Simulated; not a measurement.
# CaSi2N3: from a guess to a relaxed structure, part 2 of 3

The task: take a trial cell of CaSi2N3 to zero force and stress.

DFT PBE, scalar-relativistic, plane waves, PAW.

## 4. A loose first relaxation

input.yaml

```yaml
crystal:
  lattice:
    - [2.59300513, 1.49707221, 4.11462633]
    - [-2.59300513, 1.49707221, 4.11462633]
    - [0.0, -2.99414442, 4.11462633]
  atoms:
    - { symbol: Ca, position: [0.0, 0.0, 0.0] }
    - { symbol: Si, position: [0.62979603, 0.62979603, 0.62979603] }
    - { symbol: Si, position: [0.37020397, 0.37020397, 0.37020397] }
    - { symbol: "N", position: [0.0, 0.5, 0.0] }
    - { symbol: "N", position: [0.5, 0.0, 0.0] }
    - { symbol: "N", position: [0.0, 0.0, 0.5] }
basis:
  ecutwfc: 420
kpoints:
  mp_grid: { grid: [6, 6, 6] }
hamiltonian:
  xc: pbe
scf:
  occupations: { method: gaussian, width: 0.1 }
  lower_state_search: "off"
output:
  forces: true
  stress: true
  eigenvalues: true
relax:
  adjacent_minimum: "off"
  f_tol: 0.04
  max_steps: 70
  cell: { stress_tol: 0.4 }
```

Command:

```console
$ dft run input.yaml --threads 1 --pin off --max-ram 2560MiB --backend cpu --events-out ev --progress --plain --runs-dir out
```

Standard output:

```text
Warning: RAYON_NUM_THREADS=1 ignored (pool sized by the plan → 1); use --threads N
Engine: dft, aarch64-unknown-linux-gnu
Pseudopotentials: kind: paw
Pseudopotential: Ca, paw, valence charge 10, recommended cutoff 420 eV (normal), Ca.paw
Pseudopotential: Si, paw, valence charge 4, recommended cutoff 420 eV (normal), Si.paw
Pseudopotential: N, paw, valence charge 5, recommended cutoff 420 eV (normal), N.paw
Functional definition: PBE
  parameter kappa = 0.804
  parameter beta = 0.06672455060314922
  exchange = pbe_x(kappa = kappa, mu = beta*pi^2/3)
  correlation = pbe_c(beta = beta)
Crystal: 6 atoms, lattice volume = 95.836 Å³
Basis set: ecut = 420 eV, 1873 PW (Γ), exchange–correlation on 72×72×72 points (8 copies of the dense FFT grid, shifted against one another)
Bands: 23, of which v1, the nominal top of the filled ones, is band 17 counted from 1 (16 counted from 0)
Symmetry: 12 space group operations
Space group: R-3m (ITA 166), of the structure as read, at distance tolerance 4.6e-5 Å
k-points: 32 of 216
Non-local potential: Ca, projectors of the file, l = 0: 3, l = 1: 2, l = 2: 2
Non-local potential: Si, projectors of the file, l = 0: 2, l = 1: 2, l = 2: 2
Non-local potential: N, projectors of the file, l = 0: 2, l = 1: 2, l = 2: 1
PAW form: soft (Blöchl's): semilocal exchange-correlation on the pseudo side does not see the compensation charge
PAW one-centre angular grid: Ca, 110 points (default); XC on 64 Gauss nodes
PAW one-centre angular grid: Si, 110 points (default); XC on 64 Gauss nodes
PAW one-centre angular grid: N, 110 points (default); XC on 64 Gauss nodes
Initial density: superposition of atomic densities (neutral atoms: chi_scale 0, normalization atom), corrected by the library's trained network
Initial wavefunctions: pseudopotential atomic-orbital guess
Functional: x = pbe(κ = 0.804, μ = 0.2195149727645171), c = pbe(β = 0.06672455060314922)
SCF iter   1: F=—  HF=-4229.392302 eV  |F-HF|=—  |Δ(HF+E_count)|=         —  Δρ=5.26e-3  dr2=3.95e-2  ethr=1.77e-3  ⟨swp⟩=8.5  Hψ=4016  notcnv=0
preconditioner: auto → Kerker (q_TF=auto, 2.284 Å⁻¹)  [metal: Δε(μ)=0.032 eV  Ē_g=9.678 eV  σ=0.100 eV  W_gap=0.18  n_scr=14 (ndim 8)  ℏωp=21.1 eV  f_vac=0.000  D(μ)=3.29/eV (n_scr^D=26)]
SCF iter   2: F=—  HF=-4229.389194 eV  |F-HF|=—  |Δ(HF+E_count)|=   3.11e-3  Δρ=2.66e-3  dr2=1.25e-2  ethr=1.20e-4  ⟨swp⟩=1.0  Hψ=992  notcnv=0
SCF iter   3: F=—  HF=-4229.387733 eV  |F-HF|=—  |Δ(HF+E_count)|=   1.46e-3  Δρ=4.27e-4  dr2=1.71e-4  ethr=3.78e-5  ⟨swp⟩=1.7  Hψ=780  notcnv=0
SCF iter   4: F=—  HF=-4229.387710 eV  |F-HF|=—  |Δ(HF+E_count)|=   2.34e-5  Δρ=1.78e-4  dr2=4.64e-5  ethr=5.18e-7  ⟨swp⟩=2.0  Hψ=1062  notcnv=0
SCF iter   5: F=—  HF=-4229.387693 eV  |F-HF|=—  |Δ(HF+E_count)|=   1.68e-5  Δρ=2.71e-5  dr2=1.33e-6  ethr=1.41e-7  ⟨swp⟩=2.1  Hψ=900  notcnv=0
SCF iter   6: F=—  HF=-4229.387693 eV  |F-HF|=—  |Δ(HF+E_count)|=   1.23e-7  Δρ=7.23e-6  dr2=1.01e-7  ethr=4.03e-9  ⟨swp⟩=2.6  Hψ=1117  notcnv=0
SCF iter   7: F=-4229.387693 eV  HF=-4229.387693 eV  |F-HF|=9.22e-9  |Δ(HF+E_count)|=   1.34e-8  Δρ=2.30e-6  dr2=1.22e-8  ethr=3.03e-10  ⟨swp⟩=7.9  Hψ=2857  notcnv=0
SCF 1 converged in 7 iterations: F = -4229.387693 eV  dr2 = 1.22e-8
relax step   1: F+E_penalty+E_count = -4229.38769301 eV  Δ(F+E_penalty+E_count) = +0.000e0 eV  max|allowed force component| = 2.383e-1 eV/Å  Δτ_max = 0.0000 Å  P = -13.502 GPa  Ω = 95.836 Å³  (7 SCF iters, dr2 threshold 1.00e-7 eV, accepted)
Crystal: 6 atoms, lattice volume = 88.242 Å³
Basis set: ecut = 420 eV, 1729 PW (Γ), exchange–correlation on 72×72×72 points (8 copies of the dense FFT grid, shifted against one another)
Initial density: handed on by an earlier stage of this run
Initial wavefunctions: those handed on with the density
iter 1 solved again at ethr=4.52e-4 eV; its pass at ethr=3.10e-3 eV (dr2=1.49e-1 eV) is discarded
SCF iter   1: F=—  HF=-4230.229116 eV  |F-HF|=—  |Δ(HF+E_count)|=         —  Δρ=8.87e-3  dr2=1.50e-1  ethr=4.52e-4  ⟨swp⟩=1.0  Hψ=4477  notcnv=0
preconditioner: auto → Kerker (q_TF=auto, 2.316 Å⁻¹)  [metal: Δε(μ)=0.046 eV  Ē_g=9.981 eV  σ=0.100 eV  W_gap=0.25  n_scr=14 (ndim 8)  ℏωp=22.0 eV  f_vac=0.000  D(μ)=3.21/eV (n_scr^D=20)]
SCF iter   2: F=—  HF=-4230.205345 eV  |F-HF|=—  |Δ(HF+E_count)|=   2.38e-2  Δρ=5.03e-3  dr2=5.88e-2  ethr=4.52e-4  ⟨swp⟩=1.8  Hψ=785  notcnv=0
SCF iter   3: F=—  HF=-4230.189319 eV  |F-HF|=—  |Δ(HF+E_count)|=   1.60e-2  Δρ=1.04e-3  dr2=1.34e-3  ethr=1.78e-4  ⟨swp⟩=2.4  Hψ=1233  notcnv=0
SCF iter   4: F=—  HF=-4230.188985 eV  |F-HF|=—  |Δ(HF+E_count)|=   3.34e-4  Δρ=1.82e-4  dr2=3.29e-5  ethr=4.07e-6  ⟨swp⟩=2.1  Hψ=1060  notcnv=0
SCF iter   5: F=—  HF=-4230.188981 eV  |F-HF|=—  |Δ(HF+E_count)|=   4.11e-6  Δρ=4.25e-5  dr2=3.01e-6  ethr=9.98e-8  ⟨swp⟩=2.8  Hψ=1256  notcnv=0
SCF iter   6: F=-4230.188981 eV  HF=-4230.188981 eV  |F-HF|=3.21e-9  |Δ(HF+E_count)|=   4.47e-8  Δρ=9.90e-6  dr2=5.78e-8  ethr=1.82e-9  ⟨swp⟩=5.8  Hψ=3293  notcnv=0
SCF 2 converged in 6 iterations: F = -4230.188981 eV  dr2 = 5.78e-8
relax step   2: F+E_penalty+E_count = -4230.18898094 eV  Δ(F+E_penalty+E_count) = -8.013e-1 eV  max|allowed force component| = 4.278e-1 eV/Å  Δτ_max = 0.0157 Å  P = -9.977 GPa  Ω = 88.242 Å³  energy of the carried Pulay correction = +1.427e-2 eV  (6 SCF iters, dr2 threshold 6.00e-7 eV, accepted)
Crystal: 6 atoms, lattice volume = 82.813 Å³
Basis set: ecut = 420 eV, 1639 PW (Γ), exchange–correlation on 72×72×72 points (8 copies of the dense FFT grid, shifted against one another)
iter 1 solved again at ethr=6.00e-4 eV; its pass at ethr=3.10e-3 eV (dr2=1.98e-1 eV) is discarded
SCF iter   1: F=—  HF=-4230.862915 eV  |F-HF|=—  |Δ(HF+E_count)|=         —  Δρ=1.09e-2  dr2=1.99e-1  ethr=6.00e-4  ⟨swp⟩=1.0  Hψ=4476  notcnv=0
preconditioner: auto → Kerker (q_TF=auto, 2.340 Å⁻¹)  [metal: Δε(μ)=0.045 eV  Ē_g=10.184 eV  σ=0.100 eV  W_gap=0.25  n_scr=14 (ndim 8)  ℏωp=22.7 eV  f_vac=0.000  D(μ)=3.17/eV (n_scr^D=20)]
SCF iter   2: F=—  HF=-4230.836954 eV  |F-HF|=—  |Δ(HF+E_count)|=   2.60e-2  Δρ=6.01e-3  dr2=7.14e-2  ethr=6.00e-4  ⟨swp⟩=1.4  Hψ=754  notcnv=0
SCF iter   3: F=—  HF=-4230.821068 eV  |F-HF|=—  |Δ(HF+E_count)|=   1.59e-2  Δρ=1.02e-3  dr2=1.59e-3  ethr=2.16e-4  ⟨swp⟩=2.8  Hψ=1132  notcnv=0
SCF iter   4: F=—  HF=-4230.820661 eV  |F-HF|=—  |Δ(HF+E_count)|=   4.07e-4  Δρ=1.72e-4  dr2=3.87e-5  ethr=4.82e-6  ⟨swp⟩=2.1  Hψ=1026  notcnv=0
SCF iter   5: F=—  HF=-4230.820666 eV  |F-HF|=—  |Δ(HF+E_count)|=   4.74e-6  Δρ=4.37e-5  dr2=2.32e-6  ethr=1.17e-7  ⟨swp⟩=2.7  Hψ=1236  notcnv=0
SCF iter   6: F=-4230.820666 eV  HF=-4230.820666 eV  |F-HF|=1.02e-8  |Δ(HF+E_count)|=   1.60e-7  Δρ=9.17e-6  dr2=6.96e-8  ethr=1.82e-9  ⟨swp⟩=5.8  Hψ=3320  notcnv=0
SCF 3 converged in 6 iterations: F = -4230.820666 eV  dr2 = 6.96e-8
relax step   3: F+E_penalty+E_count = -4230.82066600 eV  Δ(F+E_penalty+E_count) = -6.317e-1 eV  max|allowed force component| = 8.694e-1 eV/Å  Δτ_max = 0.0469 Å  P = -5.700 GPa  Ω = 82.813 Å³  energy of the carried Pulay correction = +2.523e-2 eV  (6 SCF iters, dr2 threshold 6.00e-7 eV, accepted)
[... from here on, the SCF cycles and remarks between the steps are left out ...]
relax step   4: F+E_penalty+E_count = -4231.50727525 eV  Δ(F+E_penalty+E_count) = -6.866e-1 eV  max|allowed force component| = 1.732e0 eV/Å  Δτ_max = 0.1044 Å  P = -0.725 GPa  Ω = 78.929 Å³  energy of the carried Pulay correction = +3.348e-2 eV  (6 SCF iters, dr2 threshold 6.00e-7 eV, accepted)
relax step   5: F+E_penalty+E_count = -4232.54058636 eV  Δ(F+E_penalty+E_count) = -1.033e0 eV  max|allowed force component| = 2.910e0 eV/Å  Δτ_max = 0.1720 Å  P = +4.936 GPa  Ω = 75.869 Å³  energy of the carried Pulay correction = +4.025e-2 eV  (6 SCF iters, dr2 threshold 6.00e-7 eV, accepted)
relax step   6: F+E_penalty+E_count = -4233.80115790 eV  Δ(F+E_penalty+E_count) = -1.261e0 eV  max|allowed force component| = 3.819e0 eV/Å  Δτ_max = 0.1950 Å  P = +8.020 GPa  Ω = 74.778 Å³  energy of the carried Pulay correction = +4.272e-2 eV  (6 SCF iters, dr2 threshold 6.00e-7 eV, accepted)
relax step   7: F+E_penalty+E_count = -4235.18364426 eV  Δ(F+E_penalty+E_count) = -1.382e0 eV  max|allowed force component| = 4.253e0 eV/Å  Δτ_max = 0.1950 Å  P = +9.290 GPa  Ω = 74.651 Å³  energy of the carried Pulay correction = +4.301e-2 eV  (6 SCF iters, dr2 threshold 6.00e-7 eV, accepted)
relax step   8: F+E_penalty+E_count = -4236.49481201 eV  Δ(F+E_penalty+E_count) = -1.311e0 eV  max|allowed force component| = 4.174e0 eV/Å  Δτ_max = 0.1949 Å  P = +10.973 GPa  Ω = 75.048 Å³  energy of the carried Pulay correction = +4.210e-2 eV  (7 SCF iters, dr2 threshold 6.00e-7 eV, accepted)
relax step   9: F+E_penalty+E_count = -4237.93146369 eV  Δ(F+E_penalty+E_count) = -1.437e0 eV  max|allowed force component| = 4.005e0 eV/Å  Δτ_max = 0.1953 Å  P = +7.845 GPa  Ω = 78.852 Å³  energy of the carried Pulay correction = +3.365e-2 eV  (6 SCF iters, dr2 threshold 6.00e-7 eV, accepted)
relax step  10: F+E_penalty+E_count = -4239.23622655 eV  Δ(F+E_penalty+E_count) = -1.305e0 eV  max|allowed force component| = 3.121e0 eV/Å  Δτ_max = 0.1954 Å  P = +7.372 GPa  Ω = 82.166 Å³  energy of the carried Pulay correction = +2.657e-2 eV  (6 SCF iters, dr2 threshold 6.00e-7 eV, accepted)
relax step  11: F+E_penalty+E_count = -4240.53510948 eV  Δ(F+E_penalty+E_count) = -1.299e0 eV  max|allowed force component| = 2.405e0 eV/Å  Δτ_max = 0.1948 Å  P = +5.059 GPa  Ω = 87.530 Å³  energy of the carried Pulay correction = +1.567e-2 eV  (6 SCF iters, dr2 threshold 6.00e-7 eV, accepted)
relax step  12: F+E_penalty+E_count = -4241.54066914 eV  Δ(F+E_penalty+E_count) = -1.006e0 eV  max|allowed force component| = 1.348e0 eV/Å  Δτ_max = 0.1949 Å  P = +4.265 GPa  Ω = 93.507 Å³  energy of the carried Pulay correction = +4.255e-3 eV  (6 SCF iters, dr2 threshold 6.00e-7 eV, accepted)
relax step  13: F+E_penalty+E_count = -4242.07625473 eV  Δ(F+E_penalty+E_count) = -5.356e-1 eV  max|allowed force component| = 2.156e-1 eV/Å  Δτ_max = 0.1474 Å  P = +3.846 GPa  Ω = 99.507 Å³  energy of the carried Pulay correction = -6.502e-3 eV  (6 SCF iters, dr2 threshold 6.00e-7 eV, accepted)
relax step  14: F+E_penalty+E_count = -4242.30991726 eV  Δ(F+E_penalty+E_count) = -2.337e-1 eV  max|allowed force component| = 2.563e-1 eV/Å  Δτ_max = 0.0693 Å  P = +1.944 GPa  Ω = 105.152 Å³  energy of the carried Pulay correction = -1.604e-2 eV  (6 SCF iters, dr2 threshold 6.00e-7 eV, accepted)
relax step  15: F+E_penalty+E_count = -4242.34102360 eV  Δ(F+E_penalty+E_count) = -3.111e-2 eV  max|allowed force component| = 9.538e-2 eV/Å  Δτ_max = 0.0934 Å  P = -2.081 GPa  Ω = 113.906 Å³  energy of the carried Pulay correction = -2.982e-2 eV  (6 SCF iters, dr2 threshold 6.00e-7 eV, accepted)
relax step  16: F+E_penalty+E_count = -4242.37787127 eV  Δ(F+E_penalty+E_count) = -3.685e-2 eV  max|allowed force component| = 7.404e-2 eV/Å  Δτ_max = 0.0112 Å  P = +0.114 GPa  Ω = 111.863 Å³  energy of the carried Pulay correction = -2.670e-2 eV  (5 SCF iters, dr2 threshold 6.00e-7 eV, accepted)
relax step  17: F+E_penalty+E_count = -4242.37830296 eV  Δ(F+E_penalty+E_count) = -4.317e-4 eV  max|allowed force component| = 3.474e-3 eV/Å  Δτ_max = 0.0046 Å  P = -0.002 GPa  Ω = 111.806 Å³  energy of the carried Pulay correction = -2.662e-2 eV  (4 SCF iters, dr2 threshold 3.43e-7 eV, accepted)
relax step  18: F+E_penalty+E_count = -4242.43702314 eV  Δ(F+E_penalty+E_count) = -5.872e-2 eV  max|allowed force component| = 3.974e-3 eV/Å  Δτ_max = 0.0000 Å  P = +0.681 GPa  Ω = 111.806 Å³  stress off target by 7.87e-1 GPa  SCF on the basis re-selected at this cell (its energy is not comparable with the rows above)  (6 SCF iters)
relax step  19: F+E_penalty+E_count = -4242.43794178 eV  Δ(F+E_penalty+E_count) = -9.186e-4 eV  max|allowed force component| = 2.584e-3 eV/Å  Δτ_max = 0.0114 Å  P = +0.126 GPa  Ω = 113.130 Å³  energy of the carried Pulay correction = -1.995e-3 eV  (4 SCF iters, dr2 threshold 6.00e-7 eV, accepted)
iter 1 solved again at ethr=6.43e-7 eV; its pass at ethr=3.10e-3 eV (dr2=2.12e-4 eV) is discarded
SCF iter   1: F=—  HF=-4242.439974 eV  |F-HF|=—  |Δ(HF+E_count)|=         —  Δρ=4.97e-5  dr2=6.30e-7  ethr=6.43e-7  ⟨swp⟩=3.1  Hψ=6580  notcnv=0
preconditioner: auto → LDOS  [metal: Δε(μ)=0.072 eV  Ē_g=10.082 eV  σ=0.100 eV  W_gap=0.37  n_scr=14 (ndim 8)  ℏωp=17.5 eV  f_vac=0.099  D(μ)=2.37/eV (n_scr^D=14)  β→1.0]
SCF iter   2: F=—  HF=-4242.439956 eV  |F-HF|=—  |Δ(HF+E_count)|=   1.86e-5  Δρ=1.42e-5  dr2=1.76e-7  ethr=1.91e-9  ⟨swp⟩=2.1  Hψ=1269  notcnv=0
SCF iter   3: F=—  HF=-4242.439956 eV  |F-HF|=—  |Δ(HF+E_count)|=   3.35e-8  Δρ=3.70e-6  dr2=7.80e-9  ethr=5.33e-10  ⟨swp⟩=2.0  Hψ=1233  notcnv=0
SCF iter   4: F=-4242.439956 eV  HF=-4242.439956 eV  |F-HF|=3.76e-10  |Δ(HF+E_count)|=   9.41e-9  Δρ=6.36e-7  dr2=6.08e-10  ethr=1.16e-11  ⟨swp⟩=6.7  Hψ=3297  notcnv=0
SCF 20 converged in 4 iterations: F = -4242.439956 eV  dr2 = 6.08e-10
relax step  20: F+E_penalty+E_count = -4242.43995568 eV  Δ(F+E_penalty+E_count) = -2.014e-3 eV  max|allowed force component| = 2.087e-3 eV/Å  Δτ_max = 0.0000 Å  P = +0.131 GPa  Ω = 113.130 Å³  stress off target by 1.54e-1 GPa  SCF on the basis re-selected at this cell (its energy is not comparable with the rows above)  (4 SCF iters)
basis re-selected at this cell: Δ(F+E_penalty+E_count) = -2.014e-3 eV, ΔP = +0.006 GPa vs the last step (what re-selecting the basis moved, of the pressure what is left beyond the Pulay correction that the steps carried, after the strain that the cell walked since its last selection, with what the two solves' SCF thresholds leave and, on support functions, any second-order correction that the steps lacked; it is no measure of the basis error at this ecutwfc). This SCF's stress stands 1.54e-1 GPa from its target on what of the cell is left free (relax.cell.stress_tol is 4.00e-1 GPa) and its largest allowed force component is 2.09e-3 eV/Å (relax.f_tol is 4.00e-2 eV/Å): within both
SCF converged after 4 iterations
Free energy (F): -4242.439956 eV
Harris-Foulkes:  -4242.439956 eV  (|F-HF|=3.76e-10)
Internal energy: -4242.428087 eV  (E = F + TS)
E sigma→0 (E₀):  -4242.434021 eV
Entropy (-TS):   -0.011869 eV (-1.978 meV/atom)
Fermi energy:    4.381998 eV
--- Per-component energies (eV) ---
  E_band       = -234.843590
  E_kinetic    = 760.748824
  E_local      = -2143.417458  (includes V_loc(G=0)·N_el)
  E_nonlocal   = 250.578705
  E_hartree    = 759.915020
  E_xc         = -428.874993
  E_vxc        = -494.983857  (∫ρ·V_xc dr)
  E_paw        = -2266.477486  (= ΣΔE_a)
  E_vpaw       = -127.601074  (= ΣTr[D̂ρ^β])
  E_aug_tail   = 0.000293  (compensation charges beyond the density's cutoff)
  E_ewald      = -1174.900992
  E_smearing   = -0.011869  (= −TS)
  E_closure    = 0.000000  (closes the sum)
  Σ components = -4242.439956   (vs F -4242.439956, Δ=0.00e0)
--- Forces (eV/Å), atoms counted from 1 ---
  atom   1  Ca     0.00000000     0.00000000     0.00000000
  atom   2  Si     0.00000000     0.00000000    -0.00208656
  atom   3  Si     0.00000000    -0.00000000     0.00208656
  atom   4  N      0.00000000    -0.00000000    -0.00000000
  atom   5  N     -0.00000000    -0.00000000     0.00000000
  atom   6  N      0.00000000     0.00000000     0.00000000
  max |Σ_I F_I| component: 1.85e-17 eV/Å
--- Stress (GPa, compression-positive) ---
        0.153997       0.000000       0.000000
        0.000000       0.153997       0.000000
        0.000000       0.000000       0.086072
  P = ⅓ Tr σ = 0.1314 GPa (1.314 kbar)
--- Band table (eV; the first three rows and the last of 32) ---
  k-point 0: bands = ["-36.6177", "-17.7377", "-17.6254", "-17.6254", "-12.1438", "-9.8215", "-9.8215", "-5.7013", "-1.4163", "-1.4163", "-0.0557", "1.6362", "1.6362", "2.2878", "2.9723", "2.9723", "4.6771", "7.0321", "7.1682", "7.1682", "7.3496", "8.2827", "8.7817"]
  k-point 1: bands = ["-36.6177", "-17.7427", "-17.6278", "-17.6254", "-12.0432", "-10.0274", "-9.8267", "-5.3799", "-1.6148", "-1.3434", "-0.0398", "1.2394", "1.6755", "2.5232", "2.8264", "2.8927", "4.3935", "6.3988", "7.3483", "7.4188", "8.0316", "8.5559", "8.8384"]
  k-point 2: bands = ["-36.6176", "-17.7531", "-17.6322", "-17.6254", "-11.7827", "-10.4638", "-9.8370", "-4.6411", "-2.1554", "-1.1883", "0.0454", "0.7884", "1.8334", "1.8346", "2.6173", "3.5704", "3.9231", "5.7421", "7.7188", "8.0279", "8.3973", "8.5826", "8.9161"]
  k-point 31: bands = ["-36.6173", "-17.8029", "-17.6352", "-17.6352", "-11.8598", "-9.7518", "-9.7518", "-5.9267", "-1.5203", "-1.5203", "-1.2818", "1.4439", "1.4439", "2.5752", "2.5752", "3.8901", "4.7027", "5.9467", "8.5066", "8.5066", "9.0942", "9.8032", "10.0968"]
--- Relaxed structure (18 steps of the walk, 18 accepted, 2 SCFs on fresh bases) ---
  F+E_penalty+E_count = -4242.43995568 eV   max|allowed force component| = 2.087e-3 eV/Å   (the final SCF, on the basis selected at the relaxed cell)
  cell:  # Å, volume = 113.1303 Å³
    - [2.7651805645058722, 1.5964777432753865, 4.271116926424569]
    - [-2.7651805645058722, 1.5964777432753865, 4.271116926424569]
    - [3.1804308524821954e-17, -3.192955486550773, 4.271116926424569]
  atoms:
    - { symbol: Ca, position: [1.4990196430211398e-18, 1.4990196430211396e-18, 1.4990196430211396e-18] }
    - { symbol: Si, position: [0.7926235300896143, 0.7926235300896143, 0.7926235300896143] }
    - { symbol: Si, position: [0.20737646991038594, 0.207376469910386, 0.20737646991038597] }
    - { symbol: N, position: [-5.551115123125783e-17, 0.5, -2.7755575615628914e-17] }
    - { symbol: N, position: [0.5, -5.551115123125783e-17, -2.7755575615628914e-17] }
    - { symbol: N, position: [-2.7755575615628914e-17, -2.7755575615628914e-17, 0.5] }
```

Run time: 98 s. Hardware: 1 thread of Arm Neoverse V1, shared host; peak memory 0.36 GiB.

Relaxation path:

| step | energy from step 1 (eV/cell) | largest force component (eV/Å) | pressure (GPa) | volume (Å³) |
| --- | --- | --- | --- | --- |
| 1 | 0.0000 | 0.2383 | -13.50 | 95.84 |
| 2 | -0.8013 | 0.4278 | -9.98 | 88.24 |
| 3 | -1.4330 | 0.8694 | -5.70 | 82.81 |
| 4 | -2.1196 | 1.7316 | -0.72 | 78.93 |
| 5 | -3.1529 | 2.9104 | 4.94 | 75.87 |
| 6 | -4.4135 | 3.8187 | 8.02 | 74.78 |
| 7 | -5.7960 | 4.2533 | 9.29 | 74.65 |
| 8 | -7.1071 | 4.1739 | 10.97 | 75.05 |
| 9 | -8.5438 | 4.0048 | 7.85 | 78.85 |
| 10 | -9.8485 | 3.1211 | 7.37 | 82.17 |
| 11 | -11.1474 | 2.4051 | 5.06 | 87.53 |
| 12 | -12.1530 | 1.3476 | 4.26 | 93.51 |
| 13 | -12.6886 | 0.2156 | 3.85 | 99.51 |
| 14 | -12.9222 | 0.2563 | 1.94 | 105.15 |
| 15 | -12.9533 | 0.0954 | -2.08 | 113.91 |
| 16 | -12.9902 | 0.0740 | 0.11 | 111.86 |
| 17 | -12.9906 | 0.0035 | 0.00 | 111.81 |
| 18 | -13.0493 | 0.0040 | 0.68 | 111.81 |
| 19 | -13.0502 | 0.0026 | 0.13 | 113.13 |
| 20 | -13.0523 | 0.0021 | 0.13 | 113.13 |

Step 1 is the start. Steps 18, 20 each repeat the geometry before them on a plane-wave basis chosen anew, so the energy can jump there without any move.

Lengths and angles in the start's conventional setting:

|  | before | after | change |
| --- | --- | --- | --- |
| a (Å) | 5.186 | 5.530 | +6.6 % |
| b (Å) | 5.186 | 5.530 | +6.6 % |
| c (Å) | 12.344 | 12.813 | +3.8 % |
| volume (Å³/atom) | 15.97 | 18.86 | +18.0 % |
| shortest distance (Å) | 2.544 | 1.680 | -34.0 % |
| space group (0.01 Å) | R-3m | R-3m | same |

The run keeps the 12 symmetry operations of the start, so it could not have lowered the symmetry.

## 5. Spin check on a coarse mesh

input.yaml

```yaml
crystal:
  lattice:
    - [2.7651805645, 1.5964777433, 4.2711169264]
    - [-2.7651805645, 1.5964777433, 4.2711169264]
    - [0.0, -3.1929554866, 4.2711169264]
  atoms:
    - { symbol: Ca, position: [0.0, 0.0, 0.0] }
    - { symbol: Si, position: [0.7926235301, 0.7926235301, 0.7926235301] }
    - { symbol: Si, position: [0.2073764699, 0.2073764699, 0.2073764699] }
    - { symbol: "N", position: [0.0, 0.5, 0.0], spin: 1.0 }
    - { symbol: "N", position: [0.5, 0.0, 0.0], spin: 1.0 }
    - { symbol: "N", position: [0.0, 0.0, 0.5], spin: 1.0 }
basis:
  ecutwfc: 420
kpoints:
  mp_grid: { grid: [6, 6, 6] }
hamiltonian:
  xc: pbe
scf:
  occupations: { method: gaussian, width: 0.1 }
  lower_state_search: "off"
output:
  forces: true
  stress: true
  eigenvalues: true
  populations: true
magnetization:
  spin_polarized: true
```

Command:

```console
$ dft run input.yaml --threads 1 --pin off --max-ram 2560MiB --backend cpu --events-out ev --progress --plain --runs-dir out
```

Standard output, shortened:

```text
[...]
SCF converged after 18 iterations
Magnetization: 0.0000 μB (16.5000 up, 16.5000 down)
Absolute magnetization: 0.0000 μB (∫|ρ↑−ρ↓|, with the PAW one-centre terms)
Spin contamination: 0.0000 ħ² per cell (⟨S²⟩ above its minimum at these occupations)
[...]
        0.000000      -0.000000       0.086025
  P = ⅓ Tr σ = 0.1313 GPa (1.313 kbar)
--- Band table (eV; the first three rows and the last of 64) ---
[... band rows left out ...]
[...]
--- Löwdin populations: 6 sites ---
  site symbol       q [e]    m [muB]
     0     Ca      8.2845     0.0000
     1     Si      3.0429    -0.0000
     2     Si      3.0429    -0.0000
     3      N      6.0205     0.0000
     4      N      6.0205     0.0000
     5      N      6.0205     0.0000
  spilling = 0.017217 (of n_electrons = 33.000000)
```

Wall time 22 s (1 thread of Arm Neoverse V1, shared host); peak memory 0.41 GiB.

By site:

```tsv
atom	Löwdin electrons
Ca1	8.28
Si2	3.04
Si3	3.04
N4	6.02
N5	6.02
N6	6.02
```

The Löwdin counts miss 0.57 of the 33 electrons, which the atomic orbitals do not span, so they are no charges.

The same cell is solved with trial moments on N. The largest site moment that stays is 0.00 μB and the cell's total 0.00 μB. The workflow keeps spin only above 0.25 μB on a site, so the next run goes without spin.

[end of part 2 of 3]
